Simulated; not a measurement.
# CClF2GeN: trial inputs and their diagnosis

Aim: try 3 inputs for CClF2GeN as typed, read how each ends, and find what has to change.

Program: an electronic-structure code, Gaussian basis. Level of theory: the settings change from run to run. These are calculated values, not measurements.

## 1. The molecule

The structure was relaxed beforehand with PBE0-D4 in a triple-zeta def2 set.

SMILES `N#[C][Ge]([F])([F])[Cl]`, 6 atoms, charge 0, spin multiplicity 1.

Atoms are counted from 1 here; the program's logs count them from 0.

Bond lengths: N1–C2 1.150 Å, C2–Ge3 1.898 Å, Ge3–F4 1.702 Å, Ge3–F5 1.702 Å, Ge3–Cl6 2.090 Å. Angles: N1–C2–Ge3 178.9°, C2–Ge3–F4 108.5°, C2–Ge3–F5 108.5°, C2–Ge3–Cl6 112.5°, F4–Ge3–F5 107.0°, F4–Ge3–Cl6 110.1°, F5–Ge3–Cl6 110.1°.

Coordinates:

```mol
CClF2GeN
  3D, bonds by distance, orders not assigned

  6  5  0  0  0  0  0  0  0  0999 V2000
    1.8170   -1.3475    1.1635 N   0  0
    1.0016   -0.7576    0.6072 C   0  0
   -0.3508    0.2364   -0.2800 Ge  0  0
   -1.5253   -0.8502   -0.8604 F   0  0
    0.3403    0.9930   -1.6390 F   0  0
   -1.2407    1.6620    0.9626 Cl  0  0
  1  2  8  0
  2  3  8  0
  3  4  8  0
  3  5  8  0
  3  6  8  0
M  END
```

## 2. Input 1

Input file in.yaml:

```yaml
crystal:
  periodic: [false, false, false]
  atoms:
    - {symbol: N, position_ang: [1.817028, -1.347485, 1.163476]}
    - {symbol: C, position_ang: [1.001607, -0.757624, 0.607157]}
    - {symbol: Ge, position_ang: [-0.350838, 0.236422, -0.279970]}
    - {symbol: F, position_ang: [-1.525259, -0.850215, -0.860446]}
    - {symbol: F, position_ang: [0.340255, 0.992951, -1.639031]}
    - {symbol: Cl, position_ang: [-1.240693, 1.661953, 0.962613]}
basis:
  gaussian: {orbitals: aug-pcseg-2}
total_charge: -1
magnetization: {spin_polarized: true, initial_magnetization: 1}
hamiltonian: {xc: {name: HF}}
correlation: {method: mp2, frozen_orbitals: {N: 9}}
scf: {lower_state_search: full}
```

Started as:

```bash
$ dft run in.yaml --threads 4 --pin off --events-out ev --progress --plain --max-ram 10444MiB
```

Standard output:

```text
Functional definition: HF
  name "HF"
  cite "Fock, Z. Phys. 61, 126 (1930) doi:10.1007/BF01340294"
  parent pbe
  exchange = exact_x
  correlation = 0
Error: "frozen_orbitals" has no count for C
```

Run time: 0.05 s. Hardware: 4 threads of Intel Xeon 6975P-C, shared host.

**Diagnosis.** Refused before any calculation. Frozen orbitals are typed for one element alone, and the program wants a count for each. It also asks for charge -1 and multiplicity 2, another species or state than the molecule above. To mend it, leave frozen_orbitals out, or give every element a count that its core really has, and set charge and spin to those of the species named.

## 3. Input 2

Input file in.yaml:

```yaml
crystal:
  periodic: [false, false, false]
  atoms:
    - {symbol: N, position_ang: [1.777972, -1.446162, 1.162029]}
    - {symbol: C, position_ang: [1.049274, -0.782720, 0.632902]}
    - {symbol: Ge, position_ang: [-0.366186, 0.281877, -0.403251]}
    - {symbol: F, position_ang: [-1.335704, -0.827697, -0.901237]}
    - {symbol: F, position_ang: [0.389448, 1.083822, -1.613623]}
    - {symbol: Cl, position_ang: [-1.282094, 1.753076, 1.021972]}
basis:
  gaussian: {orbitals: aug-cc-pVTZ, nuclear_model: gaussian}
total_charge: -1
magnetization: {spin_polarized: true, initial_magnetization: 1}
hamiltonian: {xc: {name: HF}}
correlation: {method: mp2, frozen_orbitals: {N: 0}}
accuracy: high
```

Same command.

Standard output:

```text
Functional definition: HF
  name "HF"
  cite "Fock, Z. Phys. 61, 126 (1930) doi:10.1007/BF01340294"
  parent pbe
  exchange = exact_x
  correlation = 0
Error: "frozen_orbitals" has no count for C
```

It took 0.05 s on 4 threads of Intel Xeon 6975P-C, shared host.

What is wrong: Refused before any calculation. Frozen orbitals are typed for one element alone, and the program wants a count for each. It also asks for charge -1 and multiplicity 2, another species or state than the molecule above. Its coordinates are also moved off the relaxed structure (shortest distance 1.12 Å, against 1.15 Å), and have to be restored too. Fix: leave frozen_orbitals out, or give every element a count that its core really has, and set charge and spin to those of the species named.

## 4. Input 3

Input file in.yaml:

```yaml
crystal:
  periodic: [false, false, false]
  atoms:
    - {symbol: N, position_ang: [1.817028, -1.347485, 1.163476]}
    - {symbol: C, position_ang: [1.001607, -0.757624, 0.607157]}
    - {symbol: Xx, position_ang: [-0.350838, 0.236422, -0.279970]}
    - {symbol: F, position_ang: [-1.525259, -0.850215, -0.860446]}
    - {symbol: F, position_ang: [0.340255, 0.992951, -1.639031]}
    - {symbol: Cl, position_ang: [-1.240693, 1.661953, 0.962613]}
basis:
  gaussian: {orbitals: cc-pVDZ}
magnetization: {spin_polarized: true, initial_magnetization: 0}
hamiltonian: {xc: {name: r2SCANh}}
accuracy: high
```

Same command.

Standard output:

```text
Error: YAML parse error: error: line 6 column 16: `Xx` is not an element symbol (H … Og, case-exact)
 --> <input>:6:16
  |
4 |     - {symbol: N, position_ang: [1.817028, -1.347485, 1.163476]}
5 |     - {symbol: C, position_ang: [1.001607, -0.757624, 0.607157]}
6 |     - {symbol: Xx, position_ang: [-0.350838, 0.236422, -0.279970]}
  |                ^ `Xx` is not an element symbol (H … Og, case-exact)
7 |     - {symbol: F, position_ang: [-1.525259, -0.850215, -0.860446]}
8 |     - {symbol: F, position_ang: [0.340255, 0.992951, -1.639031]}
  |
```

Run time: 0.05 s. Hardware: 4 threads of Intel Xeon 6975P-C, shared host.

What is wrong: Refused before any calculation. An element symbol is wrong. Fix: correct the symbol.

## 5. Summary

```
input            level    ended                                                                                    cause    time
    1  MP2/aug-pcseg-2  refused  frozen orbitals are typed for one element alone, and the program wants a count for each  0.05 s
    2  MP2/aug-cc-pVTZ  refused  frozen orbitals are typed for one element alone, and the program wants a count for each  0.05 s
    3  r2SCANh/cc-pVDZ  refused                                                               an element symbol is wrong  0.05 s
```

3 refused. A refusal costs next to no computing time.
